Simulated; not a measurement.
Molecular dynamics of La₈Zn₁₆H₃C

The input (input.yaml):

```yaml
accuracy: low
crystal:
  lattice:
    - [8.819821, 0.0, 0.0]
    - [6.347104, 8.567857, 0.0]
    - [0.0, 0.0, 20.315105]
  atoms:
    - { symbol: La, position: [0.5518705, 0.08066, 0.1686969] }
    - { symbol: La, position: [0.882347, 0.7055411, 0.0676986] }
    - { symbol: Zn, position: [0.5623875, 0.771919, 0.1654827] }
    - { symbol: Zn, position: [0.4427963, 0.9156686, 0.0492245] }
    - { symbol: Zn, position: [0.87183, 0.0142821, 0.0709128] }
    - { symbol: Zn, position: [0.9914212, 0.8705324, 0.187171] }
    - { symbol: La, position: [0.3347618, 0.6875595, 0.0822413] }
    - { symbol: La, position: [0.0994558, 0.0986416, 0.1541541] }
    - { symbol: Zn, position: [0.3452787, 0.3788185, 0.0790272] }
    - { symbol: Zn, position: [0.6599051, 0.3087691, 0.13568] }
    - { symbol: Zn, position: [0.0889388, 0.4073826, 0.1573683] }
    - { symbol: Zn, position: [0.7743125, 0.4774319, 0.1007155] }
    - { symbol: La, position: [0.9860881, 0.866861, 0.3416079] }
    - { symbol: La, position: [0.3165646, 0.4917421, 0.2406097] }
    - { symbol: Zn, position: [0.9966051, 0.55812, 0.3383938] }
    - { symbol: Zn, position: [0.8770139, 0.7018696, 0.2221355] }
    - { symbol: Zn, position: [0.3060476, 0.8004831, 0.2438238] }
    - { symbol: Zn, position: [0.4256388, 0.6567335, 0.3600821] }
    - { symbol: La, position: [0.7689793, 0.4737605, 0.2551524] }
    - { symbol: La, position: [0.5336734, 0.8848426, 0.3270652] }
    - { symbol: Zn, position: [0.7794963, 0.1650195, 0.2519382] }
    - { symbol: Zn, position: [0.0941227, 0.0949701, 0.308591] }
    - { symbol: Zn, position: [0.5231564, 0.1935836, 0.3302793] }
    - { symbol: Zn, position: [0.20853, 0.263633, 0.2736265] }
    - { symbol: C, position: [0.2124616, 0.2816171, 0.4952791] }
    - { symbol: H, position: [0.2631757, 0.1661203, 0.5129999] }
    - { symbol: H, position: [0.3045466, 0.3111048, 0.5129999] }
    - { symbol: H, position: [0.0691702, 0.3687475, 0.5129999] }
basis:
  ecutwfc: 420.0
kpoints:
  mp_grid: { grid: [2, 2, 1] }
hamiltonian:
  xc: pbe
scf:
  occupations: { method: fermi_dirac, width: 0.1 }
  lower_state_search: "off"
md:
  timestep: 0.5
  n_steps: 200
  ensemble: nve
  initial_velocities: zero
  seed: 466231
  initial_site_velocities:
    - { site: 24, velocity: [0.028204, 0.0, -0.033612] }
    - { site: 25, velocity: [0.028204, 0.0, -0.033612] }
    - { site: 26, velocity: [0.028204, 0.0, -0.033612] }
    - { site: 27, velocity: [0.028204, 0.0, -0.033612] }
  constraints: [{ sites: [1, 3, 4, 6, 8, 11] }]
```

Command:

```bash
$ dft run input.yaml --threads 4 --pin off --max-ram 10240MiB --backend cpu --events-out ev --progress --plain --runs-dir out
```

It starts from an unrelaxed structure (largest force component 0.90 eV/Å).

Output, in part (step lines):

```
md step     0: t =     0.00 fs  T =   527.5 K  F+E_penalty+E_count = -103401.21064023 eV  E_kin = 1.500014 eV  conserved = -103399.71062645 eV  (13 SCF iters)
md step     1: t =     0.50 fs  T =   530.3 K  F+E_penalty+E_count = -103401.21853354 eV  E_kin = 1.507900 eV  conserved = -103399.71063336 eV  (9 SCF iters)
md step     2: t =     1.00 fs  T =   533.8 K  F+E_penalty+E_count = -103401.22862663 eV  E_kin = 1.517980 eV  conserved = -103399.71064678 eV  (9 SCF iters)
md step     3: t =     1.50 fs  T =   538.0 K  F+E_penalty+E_count = -103401.24071988 eV  E_kin = 1.530055 eV  conserved = -103399.71066519 eV  (9 SCF iters)
md step     4: t =     2.00 fs  T =   542.9 K  F+E_penalty+E_count = -103401.25453539 eV  E_kin = 1.543850 eV  conserved = -103399.71068578 eV  (9 SCF iters)
md step     5: t =     2.50 fs  T =   548.2 K  F+E_penalty+E_count = -103401.26975882 eV  E_kin = 1.559053 eV  conserved = -103399.71070569 eV  (4 SCF iters)
md step     6: t =     3.00 fs  T =   554.0 K  F+E_penalty+E_count = -103401.28608074 eV  E_kin = 1.575357 eV  conserved = -103399.71072366 eV  (3 SCF iters)
md step     7: t =     3.50 fs  T =   560.0 K  F+E_penalty+E_count = -103401.30322778 eV  E_kin = 1.592489 eV  conserved = -103399.71073859 eV  (4 SCF iters)
[... lines left out ...]
md step   200: t =   100.00 fs  T =   460.1 K  F+E_penalty+E_count = -103401.01912724 eV  E_kin = 1.308385 eV  conserved = -103399.71074197 eV  (7 SCF iters)
```

The steps, from the saved trajectory:

```tsv
time (fs)	T (K)	potential energy less start (eV)	conserved less start (meV/atom)
0	527	0.000	0.00
3	554	-0.075	0.00
6	592	-0.184	-0.01
9	628	-0.286	-0.01
12	653	-0.357	-0.01
15	671	-0.407	-0.01
18	686	-0.451	0.00
21	705	-0.505	0.00
24	733	-0.585	0.00
27	776	-0.707	0.00
30	838	-0.883	0.00
33	921	-1.119	0.00
36	1026	-1.418	-0.01
39	1123	-1.696	-0.03
42	1116	-1.675	-0.06
45	912	-1.095	-0.05
48	634	-0.303	0.00
51	532	-0.012	-0.01
54	606	-0.224	-0.04
57	726	-0.565	-0.03
60	849	-0.915	-0.04
63	906	-1.077	-0.01
66	975	-1.273	-0.02
69	1063	-1.525	-0.03
72	1099	-1.627	-0.07
75	938	-1.168	-0.03
78	728	-0.570	0.01
81	671	-0.408	0.00
84	726	-0.566	-0.04
87	700	-0.490	-0.03
90	634	-0.303	0.00
93	675	-0.421	-0.03
96	659	-0.376	-0.04
99	512	0.045	-0.02
```

The run went to its last step. The conserved energy stayed within 0.066 meV per atom of its start (net change -0.0041 meV per atom), so the integration is sound. A run of 0.1 ps of so small a system gives no equilibrium averages. Limits of this set-up: coarse k mesh, thin slab, slab without dipole correction, odd electron count without spin, a typed lattice constant that wasn't relaxed here, low accuracy level.

Mean squared displacements from the first frame to the last: La 0.00 Å², Zn 0.04 Å², C 6.89 Å², H 7.57 Å².

Last frame:

```xyz
28
Lattice="8.8198 0.0000 0.0000 6.3471 8.5679 0.0000 0.0000 0.0000 20.3151" Properties=species:S:1:pos:R:3
La 5.397 0.670 3.486
La 12.260 6.045 1.375
Zn 9.875 6.674 3.472
Zn 9.717 7.845 1.000
Zn 7.780 0.122 1.441
Zn 14.317 7.301 3.854
La 7.317 5.891 1.671
La 1.516 0.909 3.073
Zn 5.450 3.246 1.605
Zn 7.773 2.726 2.601
Zn 3.349 3.518 3.166
Zn 9.860 4.091 2.046
La 14.206 7.513 6.941
La 5.895 4.253 4.851
Zn 12.319 4.785 6.837
Zn 12.162 6.164 4.459
Zn 7.774 6.801 4.836
Zn 7.945 5.641 7.261
La 9.778 3.992 5.239
La 10.300 7.616 6.665
Zn 7.955 1.403 5.075
Zn 1.384 0.824 6.186
Zn 5.991 1.227 6.204
Zn 3.488 2.187 5.603
C 6.214 2.620 9.484
H 5.545 1.769 9.759
H 7.184 2.713 8.917
H 5.462 3.169 8.841
```

The run took 39 min on 4 threads of Intel(R) Xeon(R) Platinum 8488C (Sapphire Rapids) (shared host), peak memory 5.9 GiB.
